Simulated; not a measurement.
# In5CuTe8: energies, forces and stress near the listed structure, part 2 of 2

A set of self-consistent runs on In5CuTe8 under moves of single atoms, other functionals, to map its energy surface near the listed cell.

DFT PBE, scalar-relativistic, plane waves, PAW. Earlier steps stand in the parts before.

### 3 A single atom displaced

The change: atom 1 (In) moved by 0.23 Å.

input.yaml

```yaml
crystal:
  lattice:
    - [4.4205709361, -6.26404212, 0.0]
    - [4.4205709361, 6.26404212, 0.0]
    - [-0.0093093091, 0.0, 8.8463798629]
  atoms:
    - { symbol: In, position: [0.4917481706, 0.5082518294, 0.0] }
    - { symbol: In, position: [0.99074597, 0.00925403, 0.5] }
    - { symbol: In, position: [0.50015328, 0.49984672, 0.5] }
    - { symbol: In, position: [0.51138951, 0.01096323, 0.24206848] }
    - { symbol: In, position: [0.98903677, 0.48861049, 0.75793152] }
    - { symbol: Cu, position: [0.99980541, 0.00019459, 0.0] }
    - { symbol: Te, position: [0.89440856, 0.64222739, 0.01908221] }
    - { symbol: Te, position: [0.38544149, 0.11091893, 0.52400019] }
    - { symbol: Te, position: [0.35777261, 0.10559144, 0.98091779] }
    - { symbol: Te, position: [0.88908107, 0.61455851, 0.47599981] }
    - { symbol: Te, position: [0.85021726, 0.10318033, 0.7673996] }
    - { symbol: Te, position: [0.3409859, 0.61556633, 0.24787862] }
    - { symbol: Te, position: [0.89681967, 0.14978274, 0.2326004] }
    - { symbol: Te, position: [0.38443367, 0.6590141, 0.75212138] }
basis:
  ecutwfc: 420
kpoints:
  mp_grid: { grid: [6, 6, 4] }
hamiltonian:
  xc: pbe
scf:
  occupations: { method: gaussian, width: 0.05 }
output:
  forces: true
  stress: true
  eigenvalues: true
  populations: true
```

The run is started by

```console
> dft run input.yaml --threads 2 --pin off --max-ram 2662MiB --backend cpu --events-out ev --progress --plain --runs-dir out
```

What it wrote (excerpt; [...] marks lines left out):

```text
Warning: RAYON_NUM_THREADS=2 ignored (pool sized by the plan → 2); use --threads N
[...]
Pseudopotentials: kind: paw
Pseudopotential: In, paw, valence charge 13, recommended cutoff 420 eV (normal), In.paw
Pseudopotential: Cu, paw, valence charge 19, recommended cutoff 420 eV (normal), Cu.paw
Pseudopotential: Te, paw, valence charge 16, recommended cutoff 420 eV (normal), Te.paw
Functional definition: PBE
[...]
Crystal: 14 atoms, lattice volume = 489.924 Å³
Basis set: ecut = 420 eV, 9619 PW (Γ), exchange–correlation on 108×108×120 points (8 copies of the dense FFT grid, shifted against one another)
Bands: 128, of which v1, the nominal top of the filled ones, is band 106 counted from 1 (105 counted from 0)
Symmetry: 2 space group operations
Space group: C2 (ITA 5), of the structure as read, at distance tolerance 7.9e-5 Å
k-points: 47 of 144 (time reversal used)
[...]
  atom   3  In    -0.00000000    -0.19164779     0.00000000
  atom   4  In     0.10528845     0.14463886    -0.04620596
  atom   5  In    -0.10528845     0.14463886     0.04620596
  atom   6  Cu    -0.00000000    -0.02885548     0.00000000
  atom   7  Te    -0.28026493     0.23580545     0.11539445
  atom   8  Te    -0.02706219    -0.11913650     0.17659383
[...]
--- Stress (GPa, compression-positive) ---
        0.734329       0.000000      -0.129240
        0.000000       1.316270      -0.000000
       -0.129240      -0.000000       1.794917
  P = ⅓ Tr σ = 1.2818 GPa (12.818 kbar)
--- Band table (eV; the first three rows and the last of 47) ---
[...]
--- Löwdin populations: 14 sites ---
  site symbol       q [e]
     0     In     12.9137
     1     In     12.9274
     2     In     12.8956
     3     In     12.9272
     4     In     12.9272
     5     Cu     18.5203
     6     Te     16.1561
     7     Te     15.9670
     8     Te     16.1561
     9     Te     15.9670
    10     Te     16.1202
    11     Te     15.9362
    12     Te     16.1202
    13     Te     15.9362
  spilling = 0.002498 (of n_electrons = 212.000000)
```

Wall time 2 min (2 threads of an x86-64 CPU, shared host); peak memory 2.3 GiB.

By site:

```csv
atom,Löwdin electrons
In1,12.91
In2,12.93
In3,12.90
In4,12.93
In5,12.93
Cu6,18.52
Te7,16.16
Te8,15.97
Te9,16.16
Te10,15.97
Te11,16.12
Te12,15.94
Te13,16.12
Te14,15.94
```

The Löwdin counts miss 0.53 of the 212 electrons, which the atomic orbitals do not span, so they are no charges.

Sizes of the forces (eV/Å): In1 1.59, In2 0.02, In3 0.19, In4 0.18, In5 0.18, Cu6 0.03, Te7 0.38, Te8 0.21, Te9 0.38, Te10 0.21, Te11 0.18, Te12 0.83, Te13 0.18, Te14 0.83.

### 4 Another functional, on a distorted cell: LDA

Against the listed cell: strain xx, yy, zz, yz, xz, xy = -0.8, -0.6, -5.4, +0.0, +4.0, +0.0 %; atoms moved by 0.06 Å root mean square, at most 0.08 Å.

input.yaml

```yaml
crystal:
  lattice:
    - [4.384233843, -6.224328093, 0.1768228374]
    - [4.384233843, 6.224328093, 0.1768228374]
    - [0.3446224079, 0.0, 8.3640567156]
  atoms:
    - { symbol: In, position: [0.5115901505, 0.4884098495, 0.0] }
    - { symbol: In, position: [0.9844860156, 0.0155139844, 0.5] }
    - { symbol: In, position: [0.5010335596, 0.4989664404, 0.5] }
    - { symbol: In, position: [0.5171891998, 0.0093879137, 0.2346930093] }
    - { symbol: In, position: [0.9906120863, 0.4828108002, 0.7653069907] }
    - { symbol: Cu, position: [1.0044827085, -0.0044827085, 0.0] }
    - { symbol: Te, position: [0.8959570443, 0.6519424321, 0.020781081] }
    - { symbol: Te, position: [0.3812087531, 0.1091144822, 0.5262463566] }
    - { symbol: Te, position: [0.3480575679, 0.1040429557, 0.979218919] }
    - { symbol: Te, position: [0.8908855178, 0.6187912469, 0.4737536434] }
    - { symbol: Te, position: [0.8536216636, 0.1116266031, 0.7646932792] }
    - { symbol: Te, position: [0.346536284, 0.6140349579, 0.2487950822] }
    - { symbol: Te, position: [0.8883733969, 0.1463783364, 0.2353067208] }
    - { symbol: Te, position: [0.3859650421, 0.653463716, 0.7512049178] }
basis:
  ecutwfc: 420
kpoints:
  mp_grid: { grid: [6, 6, 4] }
hamiltonian:
  xc: lda
scf:
  occupations: { method: gaussian, width: 0.05 }
output:
  forces: true
  stress: true
  eigenvalues: true
```

The run is started by

```console
> dft run input.yaml --threads 2 --pin off --max-ram 2662MiB --backend cpu --events-out ev --progress --plain --runs-dir out
```

What it wrote (excerpt; [...] marks lines left out):

```text
Warning: RAYON_NUM_THREADS=2 ignored (pool sized by the plan → 2); use --threads N
[...]
Pseudopotentials: kind: paw
Pseudopotential: In, paw, valence charge 13, recommended cutoff 420 eV (normal), In.paw
Pseudopotential: Cu, paw, valence charge 19, recommended cutoff 420 eV (normal), Cu.paw
Pseudopotential: Te, paw, valence charge 16, recommended cutoff 420 eV (normal), Te.paw
Functional definition: SPW92
[...]
Crystal: 14 atoms, lattice volume = 455.733 Å³
Basis set: ecut = 420 eV, 8921 PW (Γ)
Bands: 128, of which v1, the nominal top of the filled ones, is band 106 counted from 1 (105 counted from 0)
Symmetry: 2 space group operations
Space group: C2 (ITA 5), of the structure as read, at distance tolerance 7.7e-5 Å
k-points: 47 of 144 (time reversal used)
[...]
SCF converged after 9 iterations
Free energy (F): -88462.074831 eV
[...]
E sigma→0 (E₀):  -88462.074828 eV
Entropy (-TS):   -0.000007 eV (-0.001 meV/atom)
Fermi energy:    7.905413 eV
[...]
--- Forces (eV/Å), atoms counted from 1 ---
  atom   1  In     0.00000000    -0.46499968     0.00000000
  atom   2  In     0.00000000    -1.37331682     0.00000000
  atom   3  In     0.00000000    -0.62184922     0.00000000
  atom   4  In    -0.55446684     0.36043975     0.25315451
  atom   5  In     0.55446684     0.36043975    -0.25315451
  atom   6  Cu     0.00000000     0.59315029     0.00000000
  atom   7  Te    -0.50251138    -0.25734278     0.29798892
  atom   8  Te    -0.26903293     0.05665542     0.05638659
[...]
--- Stress (GPa, compression-positive) ---
       -0.161772       0.000000      -0.958173
        0.000000       0.887450       0.000000
       -0.958173       0.000000       2.898258
  P = ⅓ Tr σ = 1.2080 GPa (12.080 kbar)
--- Band table (eV; the first three rows and the last of 47) ---
[...]
```

It took 94 s on 2 threads of an x86-64 CPU, shared host; peak memory 2.1 GiB.

### 5 A single atom displaced

Against the listed cell: atom 6 (Cu) moved by 0.15 Å.

input.yaml

```yaml
crystal:
  lattice:
    - [4.4205709361, -6.26404212, 0.0]
    - [4.4205709361, 6.26404212, 0.0]
    - [-0.0093093091, 0.0, 8.8463798629]
  atoms:
    - { symbol: In, position: [0.50970782, 0.49029218, 0.0] }
    - { symbol: In, position: [0.99074597, 0.00925403, 0.5] }
    - { symbol: In, position: [0.50015328, 0.49984672, 0.5] }
    - { symbol: In, position: [0.51138951, 0.01096323, 0.24206848] }
    - { symbol: In, position: [0.98903677, 0.48861049, 0.75793152] }
    - { symbol: Cu, position: [1.0167715443, 0.0171607243, 0.0] }
    - { symbol: Te, position: [0.89440856, 0.64222739, 0.01908221] }
    - { symbol: Te, position: [0.38544149, 0.11091893, 0.52400019] }
    - { symbol: Te, position: [0.35777261, 0.10559144, 0.98091779] }
    - { symbol: Te, position: [0.88908107, 0.61455851, 0.47599981] }
    - { symbol: Te, position: [0.85021726, 0.10318033, 0.7673996] }
    - { symbol: Te, position: [0.3409859, 0.61556633, 0.24787862] }
    - { symbol: Te, position: [0.89681967, 0.14978274, 0.2326004] }
    - { symbol: Te, position: [0.38443367, 0.6590141, 0.75212138] }
basis:
  ecutwfc: 420
kpoints:
  mp_grid: { grid: [6, 6, 4] }
hamiltonian:
  xc: pbe
scf:
  occupations: { method: gaussian, width: 0.05 }
output:
  forces: true
  stress: true
  eigenvalues: true
  populations: true
```

The run is started by

```console
> dft run input.yaml --threads 2 --pin off --max-ram 2662MiB --backend cpu --events-out ev --progress --plain --runs-dir out
```

What it wrote (excerpt; [...] marks lines left out):

```text
Warning: RAYON_NUM_THREADS=2 ignored (pool sized by the plan → 2); use --threads N
[...]
Pseudopotentials: kind: paw
Pseudopotential: In, paw, valence charge 13, recommended cutoff 420 eV (normal), In.paw
Pseudopotential: Cu, paw, valence charge 19, recommended cutoff 420 eV (normal), Cu.paw
Pseudopotential: Te, paw, valence charge 16, recommended cutoff 420 eV (normal), Te.paw
Functional definition: PBE
[...]
Crystal: 14 atoms, lattice volume = 489.924 Å³
Basis set: ecut = 420 eV, 9619 PW (Γ), exchange–correlation on 108×108×120 points (8 copies of the dense FFT grid, shifted against one another)
Bands: 128, of which v1, the nominal top of the filled ones, is band 106 counted from 1 (105 counted from 0)
Symmetry: 1 space group operations
Space group: P1 (ITA 1), of the structure as read, at distance tolerance 7.9e-5 Å
k-points: 76 of 144 (time reversal used)
[...]
  atom   3  In     0.01005817    -0.00886253    -0.00321369
  atom   4  In     0.00465140    -0.01250463     0.05130768
  atom   5  In    -0.00634654     0.03076941     0.00009132
  atom   6  Cu    -0.55243008     0.20071183     0.00105143
  atom   7  Te     0.25182980     0.06246698     0.10579535
  atom   8  Te    -0.02639348    -0.11899614     0.14514000
[...]
--- Stress (GPa, compression-positive) ---
        1.295717      -0.214133      -0.015671
       -0.214133       1.222161       0.041450
       -0.015671       0.041450       1.107384
  P = ⅓ Tr σ = 1.2084 GPa (12.084 kbar)
--- Band table (eV; the first three rows and the last of 76) ---
[...]
--- Löwdin populations: 14 sites ---
  site symbol       q [e]
     0     In     12.9092
     1     In     12.9225
     2     In     12.9036
     3     In     12.9248
     4     In     12.9253
     5     Cu     18.5230
     6     Te     16.1398
     7     Te     15.9671
     8     Te     16.1137
     9     Te     15.9658
    10     Te     16.1238
    11     Te     15.9662
    12     Te     16.1245
    13     Te     15.9668
  spilling = 0.002471 (of n_electrons = 212.000000)
```

Wall time 3.9 min (2 threads of an x86-64 CPU, shared host); peak memory 2.5 GiB.

Per atom:

```csv
atom,Löwdin electrons
In1,12.91
In2,12.92
In3,12.90
In4,12.92
In5,12.93
Cu6,18.52
Te7,16.14
Te8,15.97
Te9,16.11
Te10,15.97
Te11,16.12
Te12,15.97
Te13,16.12
Te14,15.97
```

The Löwdin counts miss 0.52 of the 212 electrons, which the atomic orbitals do not span, so they are no charges.

### 6 Summary of results

This closing draws on all 2 parts.

| step | case | energy (meV/atom) | pressure (GPa) | largest force (eV/Å) | gap on the mesh (eV) |
| --- | --- | --- | --- | --- | --- |
|  | listed cell | 0 | 1.2 | 0.21 | 0.24 |
| 3 | a single atom displaced | +12.6 | 1.3 | 1.59 | 0.04 |
| 4 | another functional, on a distorted cell: LDA | n/a | 1.2 | 1.39 | 0.20 |
| 5 | a single atom displaced | +2.9 | 1.2 | 0.59 | 0.24 |

Energies are counted from the listed cell, with the smearing taken to zero. Other atoms or functionals have another zero of energy (n/a). 

The listed cell carries 1.2 GPa and forces up to 0.21 eV/Å at this level, so it is not this functional's equilibrium. The costliest is step 3, at 13 meV/atom. Among the distorted cells of the listed formula and level the largest force, 1.59 eV/Å, acts on In1 in step 3. Among the distorted cells of the listed formula and level the gap runs from 0.04 eV to 0.24 eV. These runs have no spin-orbit coupling; with Te it would split and shift bands.
